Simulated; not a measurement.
# LiTlPd2: a listed cell, distorted in several ways

A set of self-consistent runs on LiTlPd2 under further strains and shifts, distortions that keep the symmetry, other functionals, to map its energy surface near the listed cell.

Program: an electronic-structure code. Level of theory: DFT PBEsol, scalar-relativistic, plane waves, PAW. These are calculated values, not measurements.

## Step 1: The structure to begin with

Symmetry: I4/mmm, No. 139, tetragonal system. Conventional cell: a = 4.153 Å, b = 4.153 Å, c = 7.515 Å, α = 90.00°, β = 90.00°, γ = 90.00°. Around Li (site symmetry 4/mmm) lie 8 Pd at 2.80 Å and 4 Tl at 2.94 Å. Around Tl (site symmetry 4/mmm) lie 8 Pd at 2.80 Å and 4 Li at 2.94 Å. Pd (site symmetry -4m2) has 4 Li at 2.80 Å and 4 Tl at 2.80 Å and 4 Pd at 2.94 Å as nearest neighbours.

Structure file:

```
CELL_PARAMETERS angstrom
-2.07633 2.07633 3.75774
2.07633 -2.07633 3.75774
2.07633 2.07633 -3.75774
ATOMIC_POSITIONS crystal
Li 0.50000 0.50000 0.00000
Tl 0.00000 0.00000 0.00000
Pd 0.75000 0.25000 0.50000
Pd 0.25000 0.75000 0.50000
```

The structure comes from the Materials Project (structure only).

## Step 2: A change within the space group

Against the listed cell: strain xx, yy, zz, yz, xz, xy = -6.0, -6.0, +0.0, +0.0, +0.0, +0.0 %.

The input, input.yaml:

```yaml
crystal:
  lattice:
    - [-1.9523075182, 1.9523075182, 3.7587550999]
    - [1.9523075182, -1.9523075182, 3.7587550999]
    - [1.9523075182, 1.9523075182, -3.7587550999]
  atoms:
    - { symbol: Li, position: [0.5, 0.5, 0.0] }
    - { symbol: Tl, position: [0.0, 0.0, 0.0] }
    - { symbol: Pd, position: [0.75, 0.25, 0.5] }
    - { symbol: Pd, position: [0.25, 0.75, 0.5] }
basis:
  ecutwfc: 420
kpoints:
  mp_grid: { grid: [14, 14, 14] }
hamiltonian:
  xc: pbesol
scf:
  occupations: { method: gaussian, width: 0.1 }
output:
  forces: true
  stress: true
  eigenvalues: true
```

Log:

```text
Warning: RAYON_NUM_THREADS=1 ignored (pool sized by the plan → 1); use --threads N
Engine: dft, x86_64-unknown-linux-gnu
Pseudopotentials: kind: paw
Pseudopotential: Li, paw, valence charge 3, recommended cutoff 420 eV (normal), Li.paw
Pseudopotential: Tl, paw, valence charge 13, recommended cutoff 420 eV (normal), Tl.paw
Pseudopotential: Pd, paw, valence charge 18, recommended cutoff 420 eV (normal), Pd.paw
Functional definition: PBEsol
  exchange = pbesol_x
  correlation = pbesol_c
Crystal: 4 atoms, lattice volume = 57.306 Å³
Basis set: ecut = 420 eV, 1113 PW (Γ), exchange–correlation on 64×64×64 points (8 copies of the dense FFT grid, shifted against one another)
Bands: 32, of which v1, the nominal top of the filled ones, is band 26 counted from 1 (25 counted from 0)
Symmetry: 16 space group operations
Space group: I4/mmm (ITA 139), of the structure as read, at distance tolerance 3.9e-5 Å
k-points: 244 of 2744
Non-local potential: Li, projectors of the file, l = 0: 3, l = 1: 2, l = 2: 1
Non-local potential: Tl, projectors of the file, l = 0: 2, l = 1: 2, l = 2: 2, l = 3: 1
Non-local potential: Pd, projectors of the file, l = 0: 2, l = 1: 2, l = 2: 2, l = 3: 1
PAW form: soft (Blöchl's): semilocal exchange-correlation on the pseudo side does not see the compensation charge
PAW frozen core: Tl, regenerated for the run's functional, and the local potential with it (the file was generated under x = pbe(κ = 0.804, μ = 0.2195149727645171), c = pbe(β = 0.06672455060314922))
PAW frozen core: Pd, regenerated for the run's functional, and the local potential with it (the file was generated under x = pbe(κ = 0.804, μ = 0.2195149727645171), c = pbe(β = 0.06672455060314922))
PAW one-centre angular grid: Li, 110 points (default); XC on 64 Gauss nodes
PAW one-centre angular grid: Tl, 590 points (default); XC on 64 Gauss nodes
PAW one-centre angular grid: Pd, 590 points (default); XC on 64 Gauss nodes
Initial density: superposition of atomic densities (neutral atoms: chi_scale 0, normalization atom), corrected by the library's trained network
Initial wavefunctions: pseudopotential atomic-orbital guess
Functional: x = pbesol(κ = 0.804, μ = 0.12345679012345678), c = pbesol(β = 0.046)
SCF iter   1: F=—  HF=-25313.377687 eV  |F-HF|=—  |Δ(HF+E_count)|=         —  Δρ=9.74e-3  dr2=5.62e-2  ethr=1.77e-3  ⟨swp⟩=5.5  Hψ=31381  notcnv=0  defer=21
preconditioner: auto → Kerker (q_TF=auto, 2.684 Å⁻¹)  [metal: Δε(μ)=0.001 eV  Ē_g=11.330 eV  σ=0.100 eV  W_gap=0.00  n_scr=14 (ndim 8)  ℏωp=28.6 eV  f_vac=0.000  D(μ)=1.07/eV (n_scr^D=10)]
SCF iter   2: F=—  HF=-25313.366718 eV  |F-HF|=—  |Δ(HF+E_count)|=   1.10e-2  Δρ=3.94e-3  dr2=9.31e-3  ethr=1.08e-4  ⟨swp⟩=1.0  Hψ=9771  notcnv=0  defer=23
SCF iter   3: F=—  HF=-25313.364358 eV  |F-HF|=—  |Δ(HF+E_count)|=   2.36e-3  Δρ=7.72e-4  dr2=3.38e-4  ethr=1.79e-5  ⟨swp⟩=2.1  Hψ=9779  notcnv=0  defer=23
SCF iter   4: F=—  HF=-25313.364267 eV  |F-HF|=—  |Δ(HF+E_count)|=   9.03e-5  Δρ=1.55e-4  dr2=1.57e-5  ethr=6.50e-7  ⟨swp⟩=2.2  Hψ=10501  notcnv=0  defer=23
SCF iter   5: F=—  HF=-25313.364264 eV  |F-HF|=—  |Δ(HF+E_count)|=   3.39e-6  Δρ=3.16e-5  dr2=9.29e-7  ethr=3.03e-8  ⟨swp⟩=2.2  Hψ=10509  notcnv=0  defer=23
SCF iter   6: F=-25313.364264 eV  HF=-25313.364264 eV  |F-HF|=3.98e-8  |Δ(HF+E_count)|=   2.43e-7  Δρ=9.78e-6  dr2=7.79e-8  ethr=1.92e-10  ⟨swp⟩=7.6  Hψ=32694  notcnv=0
SCF 1 converged in 6 iterations: F = -25313.364264 eV  dr2 = 7.79e-8
SCF converged after 6 iterations
Free energy (F): -25313.364264 eV
Harris-Foulkes:  -25313.364264 eV  (|F-HF|=3.98e-8)
Internal energy: -25313.359369 eV  (E = F + TS)
E sigma→0 (E₀):  -25313.361816 eV
Entropy (-TS):   -0.004895 eV (-1.224 meV/atom)
Fermi energy:    16.675167 eV
--- Per-component energies (eV) ---
  E_band       = -356.867070
  E_kinetic    = 1398.386378
  E_local      = -5078.623999  (includes V_loc(G=0)·N_el)
  E_nonlocal   = 725.148756
  E_hartree    = 2068.033910
  E_xc         = -578.496844
  E_vxc        = -583.770337  (∫ρ·V_xc dr)
  E_paw        = -17412.838338  (= ΣΔE_a)
  E_vpaw       = -954.067260  (= ΣTr[D̂ρ^β])
  E_aug_tail   = 0.000419  (compensation charges beyond the density's cutoff)
  E_ewald      = -6435.612966
  E_core_change = 0.643313  (= ΣΔE_core)
  E_smearing   = -0.004895  (= −TS)
  E_closure    = 0.000000  (closes the sum)
  Σ components = -25313.364264   (vs F -25313.364264, Δ=0.00e0)
--- Forces (eV/Å), atoms counted from 1 ---
  atom   1  Li    -0.00000000     0.00000000     0.00000000
  atom   2  Tl    -0.00000000     0.00000000    -0.00000000
  atom   3  Pd    -0.00000000    -0.00000000     0.00000000
  atom   4  Pd    -0.00000000    -0.00000000     0.00000000
  max |Σ_I F_I| component: 2.78e-17 eV/Å
--- Stress (GPa, compression-positive) ---
       14.955452      -0.000000       0.000000
       -0.000000      14.955452      -0.000000
        0.000000       0.000000      11.574254
  P = ⅓ Tr σ = 13.8284 GPa (138.284 kbar)
--- Band table (eV; the first three rows and the last of 244) ---
  k-point 0: bands = ["-67.6086", "-67.5727", "-33.4639", "-33.4353", "-33.4353", "-33.4277", "-33.2401", "-33.2401", "-28.2054", "4.8678", "4.9394", "4.9628", "4.9628", "5.0707", "6.8350", "11.5445", "12.2002", "12.2002", "12.2983", "12.6198", "14.8906", "14.9746", "14.9746", "15.6792", "16.6208", "18.0902", "21.2087", "22.3970", "22.3970", "22.8224", "22.8224", "23.2253"]
  k-point 1: bands = ["-67.6077", "-67.5735", "-33.4629", "-33.4365", "-33.4287", "-33.4249", "-33.2512", "-33.2393", "-28.2053", "4.8809", "4.9505", "4.9553", "4.9628", "5.0615", "6.9226", "11.6238", "12.1319", "12.2658", "12.3840", "12.6757", "14.7333", "14.8570", "14.9821", "15.6016", "16.4077", "18.4195", "20.9473", "21.2675", "22.2522", "22.5267", "22.8073", "24.4009"]
  k-point 2: bands = ["-67.6052", "-67.5760", "-33.4601", "-33.4396", "-33.4315", "-33.3955", "-33.2819", "-33.2368", "-28.2050", "4.9182", "4.9335", "4.9631", "4.9815", "5.0368", "7.1786", "11.8575", "12.0068", "12.4587", "12.5309", "12.8666", "14.2138", "14.7615", "14.9625", "15.3921", "15.8914", "19.1572", "19.9057", "20.4713", "21.2174", "22.0580", "23.6522", "24.4939"]
  k-point 243: bands = ["-67.6083", "-67.5728", "-33.4723", "-33.4350", "-33.4350", "-33.4221", "-33.2402", "-33.2402", "-28.2038", "4.7091", "4.8601", "4.8601", "4.9285", "5.1301", "8.5642", "10.4722", "12.1504", "12.7231", "13.8929", "13.8929", "14.1370", "14.4167", "14.4835", "14.4835", "15.6417", "16.6172", "17.2257", "17.2257", "23.8732", "24.4539", "25.9803", "27.9295"]
```

Run time: 20 s. Hardware: 1 thread of an x86-64 CPU, shared host; peak memory 0.71 GiB.

## Step 3: Functional and cell changed: LDA

What differs from the listed cell: strain xx, yy, zz, yz, xz, xy = -1.2, -1.2, +1.8, +0.0, +0.0, +0.0 %.

Changes to input.yaml since step 2:

```diff
@@ -2,5 +2,5 @@
   lattice:
-    - [-1.9523075182, 1.9523075182, 3.7587550999]
-    - [1.9523075182, -1.9523075182, 3.7587550999]
-    - [1.9523075182, 1.9523075182, -3.7587550999]
+    - [-2.0521995861, 2.0521995861, 3.8268077806]
+    - [2.0521995861, -2.0521995861, 3.8268077806]
+    - [2.0521995861, 2.0521995861, -3.8268077806]
   atoms:
@@ -15,3 +15,3 @@
 hamiltonian:
-  xc: pbesol
+  xc: lda
 scf:
```

Log:

```text
Warning: RAYON_NUM_THREADS=1 ignored (pool sized by the plan → 1); use --threads N
[... 5 set-up lines as earlier in the session ...]
Functional definition: SPW92
  exchange = slater_x
  correlation = pw_c
Crystal: 4 atoms, lattice volume = 64.467 Å³
Basis set: ecut = 420 eV, 1241 PW (Γ)
Bands: 32, of which v1, the nominal top of the filled ones, is band 26 counted from 1 (25 counted from 0)
[... 1 set-up line as earlier in the session ...]
Space group: I4/mmm (ITA 139), of the structure as read, at distance tolerance 4.0e-5 Å
k-points: 244 of 2744
[... 11 set-up lines as earlier in the session ...]
Functional: x = slater, c = lda
SCF iter   1: F=—  HF=-25039.118408 eV  |F-HF|=—  |Δ(HF+E_count)|=         —  Δρ=1.24e-2  dr2=1.03e-1  ethr=1.77e-3  ⟨swp⟩=5.6  Hψ=31138  notcnv=0  defer=18
preconditioner: auto → Kerker (q_TF=auto, 2.632 Å⁻¹)  [metal: Δε(μ)=0.009 eV  Ē_g=10.448 eV  σ=0.100 eV  W_gap=0.05  n_scr=14 (ndim 8)  ℏωp=27.0 eV  f_vac=0.000  D(μ)=0.98/eV (n_scr^D=2)]
SCF iter   2: F=—  HF=-25039.095634 eV  |F-HF|=—  |Δ(HF+E_count)|=   2.28e-2  Δρ=5.05e-3  dr2=1.71e-2  ethr=1.98e-4  ⟨swp⟩=1.1  Hψ=9795  notcnv=0  defer=35
SCF iter   3: F=—  HF=-25039.090682 eV  |F-HF|=—  |Δ(HF+E_count)|=   4.95e-3  Δρ=9.12e-4  dr2=6.30e-4  ethr=3.28e-5  ⟨swp⟩=2.1  Hψ=10875  notcnv=0  defer=35
SCF iter   4: F=—  HF=-25039.090523 eV  |F-HF|=—  |Δ(HF+E_count)|=   1.59e-4  Δρ=2.03e-4  dr2=3.39e-5  ethr=1.21e-6  ⟨swp⟩=2.1  Hψ=9842  notcnv=0  defer=35
SCF iter   5: F=—  HF=-25039.090512 eV  |F-HF|=—  |Δ(HF+E_count)|=   1.16e-5  Δρ=4.35e-5  dr2=1.81e-6  ethr=6.52e-8  ⟨swp⟩=2.2  Hψ=11087  notcnv=0  defer=35
SCF iter   6: F=-25039.090511 eV  HF=-25039.090511 eV  |F-HF|=3.59e-8  |Δ(HF+E_count)|=   4.63e-7  Δρ=8.86e-6  dr2=6.39e-8  ethr=1.92e-10  ⟨swp⟩=6.9  Hψ=32933  notcnv=0
SCF 1 converged in 6 iterations: F = -25039.090511 eV  dr2 = 6.39e-8
SCF converged after 6 iterations
Free energy (F): -25039.090511 eV
Harris-Foulkes:  -25039.090511 eV  (|F-HF|=3.59e-8)
Internal energy: -25039.085834 eV  (E = F + TS)
E sigma→0 (E₀):  -25039.088172 eV
Entropy (-TS):   -0.004678 eV (-1.169 meV/atom)
Fermi energy:    14.072945 eV
--- Per-component energies (eV) ---
  E_band       = -473.202663
  E_kinetic    = 1389.708937
  E_local      = -5455.703740  (includes V_loc(G=0)·N_el)
  E_nonlocal   = 735.037300
  E_hartree    = 2198.165249
  E_xc         = -574.407912
  E_vxc        = -579.342723  (∫ρ·V_xc dr)
  E_paw        = -17137.949351  (= ΣΔE_a)
  E_vpaw       = -959.227627  (= ΣTr[D̂ρ^β])
  E_aug_tail   = 0.000481  (compensation charges beyond the density's cutoff)
  E_ewald      = -6195.156704
  E_core_change = 1.219907  (= ΣΔE_core)
  E_smearing   = -0.004678  (= −TS)
  E_closure    = -0.000000  (closes the sum)
  Σ components = -25039.090511   (vs F -25039.090511, Δ=0.00e0)
--- Forces (eV/Å), atoms counted from 1 ---
  atom   1  Li    -0.00000000     0.00000000     0.00000000
  atom   2  Tl    -0.00000000     0.00000000    -0.00000000
  atom   3  Pd     0.00000000    -0.00000000     0.00000000
  atom   4  Pd    -0.00000000     0.00000000     0.00000000
  max |Σ_I F_I| component: 6.94e-18 eV/Å
--- Stress (GPa, compression-positive) ---
       -5.908948       0.000000      -0.000000
        0.000000      -5.908948      -0.000000
       -0.000000       0.000000      -7.221707
  P = ⅓ Tr σ = -6.3465 GPa (-63.465 kbar)
--- Band table (eV; the first three rows and the last of 244) ---
  k-point 0: bands = ["-69.8348", "-69.8168", "-35.6975", "-35.6786", "-35.6601", "-35.6601", "-35.5471", "-35.5471", "-30.4757", "2.6358", "2.7061", "2.7061", "2.7344", "2.7791", "5.0186", "9.7491", "10.2035", "10.2035", "10.3622", "10.6021", "12.5045", "12.5045", "12.5269", "13.0609", "13.7998", "15.9337", "17.7871", "19.4319", "19.4319", "19.6934", "19.6934", "20.1618"]
  k-point 1: bands = ["-69.8343", "-69.8173", "-35.6969", "-35.6792", "-35.6607", "-35.6541", "-35.5534", "-35.5466", "-30.4756", "2.6446", "2.7010", "2.7064", "2.7415", "2.7734", "5.0955", "9.8138", "10.1505", "10.2584", "10.4220", "10.6465", "12.3378", "12.4810", "12.5285", "13.0002", "13.6380", "16.1777", "17.5849", "18.3779", "19.1672", "19.3260", "19.7639", "21.2951"]
  k-point 2: bands = ["-69.8331", "-69.8185", "-35.6953", "-35.6807", "-35.6624", "-35.6370", "-35.5710", "-35.5452", "-30.4755", "2.6693", "2.6864", "2.7076", "2.7557", "2.7640", "5.3207", "10.0040", "10.0341", "10.4208", "10.5322", "10.8023", "11.9545", "12.4135", "12.4990", "12.8360", "13.2415", "16.7156", "17.1353", "17.1571", "18.2786", "18.7761", "20.5255", "21.2401"]
  k-point 243: bands = ["-69.8346", "-69.8169", "-35.7029", "-35.6745", "-35.6601", "-35.6601", "-35.5470", "-35.5470", "-30.4749", "2.5319", "2.6563", "2.6563", "2.7286", "2.8195", "6.5873", "8.6312", "10.2644", "10.7057", "11.6282", "11.6282", "11.9608", "12.0257", "12.0722", "12.0722", "13.0285", "13.7960", "14.6256", "14.6256", "20.1919", "20.6531", "23.0759", "24.9082"]
```

It took 24 s on 1 thread of an x86-64 CPU, shared host; peak memory 0.73 GiB.

## Step 4: A change within a subgroup

The change: strain xx, yy, zz, yz, xz, xy = +1.6, +2.6, -2.2, -1.6, +4.0, +3.3 %; atoms moved by 0.03 Å root mean square, at most 0.04 Å.

The input, input.yaml:

```yaml
crystal:
  lattice:
    - [-1.8905116964, 2.0000526594, 3.5598798166]
    - [2.1911309372, -2.1219537615, 3.7933419682]
    - [2.0270509271, 2.2584929921, -3.6272358482]
  atoms:
    - { symbol: Li, position: [0.4948555341, 0.4935503444, -0.0075517988] }
    - { symbol: Tl, position: [0.0013527796, 0.0043869844, 0.0015989778] }
    - { symbol: Pd, position: [0.754838618, 0.2504077157, 0.4976593277] }
    - { symbol: Pd, position: [0.2489530683, 0.7516549555, 0.5082934933] }
basis:
  ecutwfc: 420
kpoints:
  mp_grid: { grid: [10, 10, 12] }
hamiltonian:
  xc: pbesol
scf:
  occupations: { method: gaussian, width: 0.1 }
output:
  forces: true
  stress: true
  eigenvalues: true
```

Log:

```text
Warning: RAYON_NUM_THREADS=1 ignored (pool sized by the plan → 1); use --threads N
[... 8 set-up lines as earlier in the session ...]
Crystal: 4 atoms, lattice volume = 65.849 Å³
Basis set: ecut = 420 eV, 1281 PW (Γ), exchange–correlation on 64×72×64 points (8 copies of the dense FFT grid, shifted against one another)
Bands: 32, of which v1, the nominal top of the filled ones, is band 26 counted from 1 (25 counted from 0)
Symmetry: 1 space group operations
Space group: P1 (ITA 1), of the structure as read, at distance tolerance 4.0e-5 Å
k-points: 604 of 1200 (time reversal used)
[... 12 set-up lines as earlier in the session ...]
SCF iter   1: F=—  HF=-25313.424249 eV  |F-HF|=—  |Δ(HF+E_count)|=         —  Δρ=1.15e-2  dr2=1.05e-1  ethr=1.77e-3  ⟨swp⟩=5.7  Hψ=77301  notcnv=0  defer=18
preconditioner: auto → Kerker (q_TF=auto, 2.623 Å⁻¹)  [metal: Δε(μ)=0.001 eV  Ē_g=10.343 eV  σ=0.100 eV  W_gap=0.00  n_scr=16 (ndim 8)  ℏωp=26.7 eV  f_vac=0.000  D(μ)=1.01/eV (n_scr^D=2)]
SCF iter   2: F=—  HF=-25313.405996 eV  |F-HF|=—  |Δ(HF+E_count)|=   1.83e-2  Δρ=4.37e-3  dr2=1.74e-2  ethr=2.03e-4  ⟨swp⟩=1.0  Hψ=24175  notcnv=0  defer=18
SCF iter   3: F=—  HF=-25313.402180 eV  |F-HF|=—  |Δ(HF+E_count)|=   3.82e-3  Δρ=9.22e-4  dr2=8.26e-4  ethr=3.35e-5  ⟨swp⟩=2.3  Hψ=22867  notcnv=0  defer=18
SCF iter   4: F=—  HF=-25313.402003 eV  |F-HF|=—  |Δ(HF+E_count)|=   1.76e-4  Δρ=2.17e-4  dr2=3.54e-5  ethr=1.59e-6  ⟨swp⟩=2.2  Hψ=24570  notcnv=0  defer=18
SCF iter   5: F=—  HF=-25313.401995 eV  |F-HF|=—  |Δ(HF+E_count)|=   8.02e-6  Δρ=5.68e-5  dr2=3.75e-6  ethr=6.80e-8  ⟨swp⟩=2.3  Hψ=31235  notcnv=0  defer=18
SCF iter   6: F=—  HF=-25313.401995 eV  |F-HF|=—  |Δ(HF+E_count)|=   7.95e-7  Δρ=1.93e-5  dr2=4.83e-7  ethr=7.21e-9  ⟨swp⟩=2.4  Hψ=28502  notcnv=0  defer=18
SCF iter   7: F=-25313.401994 eV  HF=-25313.401994 eV  |F-HF|=2.77e-8  |Δ(HF+E_count)|=   1.36e-7  Δρ=6.40e-6  dr2=4.55e-8  ethr=1.92e-10  ⟨swp⟩=7.8  Hψ=73015  notcnv=0
SCF 1 converged in 7 iterations: F = -25313.401994 eV  dr2 = 4.55e-8
SCF converged after 7 iterations
Free energy (F): -25313.401994 eV
Harris-Foulkes:  -25313.401994 eV  (|F-HF|=2.77e-8)
Internal energy: -25313.396675 eV  (E = F + TS)
E sigma→0 (E₀):  -25313.399335 eV
Entropy (-TS):   -0.005319 eV (-1.330 meV/atom)
Fermi energy:    13.945421 eV
--- Per-component energies (eV) ---
  E_band       = -484.429591
  E_kinetic    = 1389.827289
  E_local      = -5506.306287  (includes V_loc(G=0)·N_el)
  E_nonlocal   = 725.799038
  E_hartree    = 2219.059172
  E_xc         = -573.912441
  E_vxc        = -577.662143  (∫ρ·V_xc dr)
  E_paw        = -17412.929723  (= ΣΔE_a)
  E_vpaw       = -954.201369  (= ΣTr[D̂ρ^β])
  E_aug_tail   = 0.000442  (compensation charges beyond the density's cutoff)
  E_ewald      = -6155.577478
  E_core_change = 0.643313  (= ΣΔE_core)
  E_smearing   = -0.005319  (= −TS)
  E_closure    = -0.000000  (closes the sum)
  Σ components = -25313.401994   (vs F -25313.401994, Δ=0.00e0)
--- Forces (eV/Å), atoms counted from 1 ---
  atom   1  Li     0.06131389     0.03306719     0.02648960
  atom   2  Tl    -0.01399492     0.02999685    -0.11177221
  atom   3  Pd     0.45289054     0.06806939    -0.19800309
  atom   4  Pd    -0.50020326    -0.13113082     0.28329052
  max |Σ_I F_I| component: 6.26e-6 eV/Å
--- Stress (GPa, compression-positive) ---
       -1.950195      -2.425660      -5.590618
       -2.425660      -4.869418       1.448080
       -5.590618       1.448079      -2.017299
  P = ⅓ Tr σ = -2.9456 GPa (-29.456 kbar)
--- Band table (eV; the first three rows and the last of 604) ---
  k-point 0: bands = ["-70.1154", "-70.1028", "-35.9503", "-35.9312", "-35.8959", "-35.8805", "-35.8449", "-35.7914", "-30.9955", "2.4194", "2.5055", "2.5368", "2.5838", "2.6025", "4.9627", "9.6724", "9.9220", "10.0835", "10.2914", "10.6283", "12.1344", "12.3397", "12.3981", "12.6647", "13.2989", "16.7506", "17.4153", "18.8980", "19.0449", "19.4655", "19.5236", "20.2516"]
  k-point 1: bands = ["-70.1152", "-70.1030", "-35.9501", "-35.9312", "-35.8937", "-35.8797", "-35.8486", "-35.7911", "-30.9954", "2.4212", "2.5045", "2.5401", "2.5883", "2.5993", "5.0570", "9.7487", "9.8749", "10.1502", "10.3254", "10.6763", "11.9884", "12.3308", "12.3696", "12.6099", "13.1465", "16.9476", "17.1395", "17.7257", "18.7695", "19.3590", "19.9233", "20.6841"]
  k-point 2: bands = ["-70.1145", "-70.1037", "-35.9500", "-35.9312", "-35.8900", "-35.8750", "-35.8583", "-35.7904", "-30.9953", "2.4237", "2.4988", "2.5527", "2.5818", "2.6118", "5.3312", "9.7553", "9.9751", "10.3401", "10.3968", "10.8220", "11.6516", "12.2001", "12.3110", "12.4671", "12.8455", "16.3377", "16.5201", "17.1722", "18.2472", "18.7312", "19.8564", "20.8418"]
  k-point 603: bands = ["-70.1151", "-70.1030", "-35.9479", "-35.9388", "-35.8959", "-35.8760", "-35.8453", "-35.7917", "-30.9947", "2.3360", "2.4807", "2.5061", "2.5640", "2.6552", "6.6168", "8.6451", "10.2063", "10.7304", "11.3719", "11.4822", "11.6120", "11.7153", "11.8760", "12.3210", "12.6166", "13.2914", "14.0113", "14.3282", "19.3539", "19.9128", "22.8524", "24.7797"]
```

Run time: 83 s. Hardware: 1 thread of an x86-64 CPU, shared host; peak memory 1.3 GiB.

(Part 1 of 2 ends here.)
